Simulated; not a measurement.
# Pr3B: a trial structure relaxed, part 2 of 2

Aim: relax a trial structure of Pr3B and see where it ends.

DFT PBE, scalar-relativistic, plane waves, PAW; 4f electrons in the core of a trivalent norm-conserving potential.

## Step 5: The same system, input altered

input.yaml

```yaml
crystal:
  lattice:
    - [0.0, 3.7196621274, 3.7196621274]
    - [3.7196621274, 0.0, 3.7196621274]
    - [3.7196621274, 3.7196621274, 0.0]
  atoms:
    - { symbol: Pr, position: [0.75, 0.75, 0.75] }
    - { symbol: Pr, position: [0.25, 0.25, 0.25] }
    - { symbol: Pr, position: [0.0, 0.0, 0.0] }
    - { symbol: B, position: [0.5, 0.5, 0.5] }
basis:
  ecutwfc: 660
kpoints:
  mp_grid: { grid: [12, 12, 12] }
hamiltonian:
  xc: pbe
  pseudopotentials:
    kind: paw
    paw: { Pr: "pseudopotentials/pbe/nc/lanthanide_3plus/Pr.nc.paw" }
scf:
  occupations: { method: gaussian, width: 0.1 }
  max_iter: 2
output:
  forces: true
  eigenvalues: true
  stress: true
```

On the command line:

```sh
$ dft run input.yaml --threads 1 --pin off --max-ram 2560MiB --backend cpu --events-out ev --progress --plain --runs-dir out
```

Standard output:

```text
Warning: RAYON_NUM_THREADS=1 ignored (pool sized by the plan → 1); use --threads N
Pr: read from a norm-conserving record beside PAW files; such a site has no one-centre terms, and under a hybrid no exact exchange with its core (scaled_semilocal), whatever hamiltonian.pseudopotentials.frozen_core_exchange says
Engine: dft, aarch64-unknown-linux-gnu
Pseudopotentials: kind: paw
Pseudopotential: Pr, nc, valence charge 11, recommended cutoff 653.07327 eV (normal), <dir>
Pseudopotential: B, paw, valence charge 3, recommended cutoff 420 eV (normal), B.paw
Functional definition: PBE
  parameter kappa = 0.804
  parameter beta = 0.06672455060314922
  exchange = pbe_x(kappa = kappa, mu = beta*pi^2/3)
  correlation = pbe_c(beta = beta)
Crystal: 4 atoms, lattice volume = 102.930 Å³
Basis set: ecut = 660 eV, 3839 PW (Γ), exchange–correlation on 90×90×90 points (8 copies of the dense FFT grid, shifted against one another)
Bands: 22, of which v1, the nominal top of the filled ones, is band 18 counted from 1 (17 counted from 0)
Symmetry: 48 space group operations
Space group: Fm-3m (ITA 225), of the structure as read, at distance tolerance 4.7e-5 Å
k-points: 72 of 1728
Non-local potential: Pr, projectors of the file, l = 0: 2, l = 1: 2, l = 2: 2, l = 3: 1
Non-local potential: B, projectors of the file, l = 0: 2, l = 1: 2, l = 2: 1
PAW form: soft (Blöchl's): semilocal exchange-correlation on the pseudo side does not see the compensation charge
PAW one-centre angular grid: B, 110 points (default); XC on 64 Gauss nodes
Initial density: superposition of atomic densities (chi_scale 0.1, normalization cell, long waves kept (reshape's long-wave potential 0.00 eV rms))
Initial wavefunctions: pseudopotential atomic-orbital guess
Functional: x = pbe(κ = 0.804, μ = 0.2195149727645171), c = pbe(β = 0.06672455060314922)
SCF iter   1: F=—  HF=-3160.880397 eV  |F-HF|=—  |Δ(HF+E_count)|=         —  Δρ=2.67e-2  dr2=1.71e0  ethr=3.10e-3  ⟨swp⟩=6.3  Hψ=16797  notcnv=0
preconditioner: auto → Kerker (q_TF=auto, 2.290 Å⁻¹)  [metal: Δε(μ)=0.003 eV  Ē_g=12.535 eV  σ=0.100 eV  W_gap=0.02  n_scr=14 (ndim 8)  ℏωp=20.0 eV  f_vac=0.000  D(μ)=6.31/eV (n_scr^D=58)]
SCF iter   2: F=—  HF=-3160.602735 eV  |F-HF|=—  |Δ(HF+E_count)|=   2.78e-1  Δρ=8.47e-3  dr2=7.68e-2  ethr=3.10e-3  ⟨swp⟩=5.7  Hψ=11404  notcnv=0
Error: did not converge after 2 iterations: dr2 = 7.68e-2 (threshold 1.00e-7), under the density mixer `msr1`, which `scf.mixing.algorithm: auto` chose by the deck's other keys (type `scf.mixing.algorithm: msr1` to keep it); raise `scf.max_iter`, which need not help a stalled SCF, or adjust the mixing (`scf.mixing`) or, under a smearing, its width (`scf.occupations.width`, in either direction: another width is another result); this SCF holds its density and magnetisation to the symmetry operations that it keeps, and cannot end on a state that breaks one of them: if the state sought breaks one, re-run with `crystal.symmetry.detect: false`, without `crystal.symmetry.time_reversal: true`, on a non-collinear deck whose state breaks time reversal, with `crystal.symmetry.time_reversal: false` beside it (there exact exchange or a DFT+U term alone can polarise the run; a magnetic state wants starting moments), where the deck allows it (that run may end on another state, and need not converge either); this run sums exchange and correlation on more points than the dense box has (`basis.xc_grid`), where a deck that converges on the dense box may not converge: try another level (where the key is left out runs that use forces, runs that use the stress, dielectric runs by a finite field, finite-displacement phonons, runs of phonons.displacement_patterns under a GGA or a meta-GGA, phonons by method: dfpt, dielectric runs by the response, runs on support functions, runs on PAW files under a meta-GGA or a hybrid on one, runs at kind: all_electron or under a hybrid on a GGA, runs under a text's formulas of a gradient, and runs on PAW files that evaluate rPW86 or Becke's exchange or LYP's correlation can take a finer level, which can go by the root key accuracy; a number is taken as typed), or, where it is served, `1`, the dense box, on which forces and the stress change with where the atoms sit on the grid; a lower level also moves a field's Born charges, by the response (dielectric, § Limitations, in the input reference) or by a finite field; under a meta-GGA, try another mixer (`scf.mixing.algorithm: anderson` or `broyden`); mind that the stability of the state on which such a run converges can go unchecked at the default of `scf.lower_state_search`; see `basis.xc_grid`, Limitations — the other mixer that `auto` picks from is left to try (`scf.mixing.algorithm: broyden`); it can need more iterations, either can converge an SCF that the other leaves open, and the two can end on different states; the input reference at `scf.mixing.algorithm` says more, and from which start to try it
```

Wall time 10 s (1 thread of Arm Neoverse V2, shared host); peak memory 0.46 GiB.

Convergence of the two runs. The quantity is the density residual dr2, in eV.

```tsv
cycle	this run	step 4
1	1.71	1.71
2	0.0768	0.0856
3	-	0.0108
4	-	2.1e-4
5	-	4.7e-5
6	-	2.3e-6
7	-	3.2e-8
```

## Step 6: Why it ended so

The SCF did not converge in 2 cycles. The density residual dr2 fell from 1.71 to 0.0768 eV (threshold 1.0e-7) and was still falling. Nothing that it prints is a result.

In the input, scf.max_iter is 2. The limit on iterations ended the loop before it was done.

Remedy: delete scf.max_iter (the default then holds).

## Step 7: Outcome

What follows sums up all 2 parts. Changes of volume or cell count from the first structure of part 1.

```
                              quantity                                                                      value
symmetry at the end (tolerance 0.05 Å)                                                space group Fm-3m (No. 225)
                     conventional cell  a = 7.439 Å, b = 7.439 Å, c = 7.439 Å, α = 90.00°, β = 90.00°, γ = 90.00°
                                volume                                                              25.73 Å³/atom
              energy over the elements                                                              +0.76 eV/atom
                       gap on the mesh                                                               none (metal)
```

The space group Fm-3m (No. 225) is kept, and the volume per atom grows by 15.3 % from the first guess. The formation energy is positive, so the separate elements lie lower. No finished test with a distortion of lower symmetry is shown, so the end may be a saddle point. Spin-orbit coupling is left out for Pr. The lanthanide's 4f electrons sit in the core of its potential, so it is trivalent by construction and shows no f bands or moments.

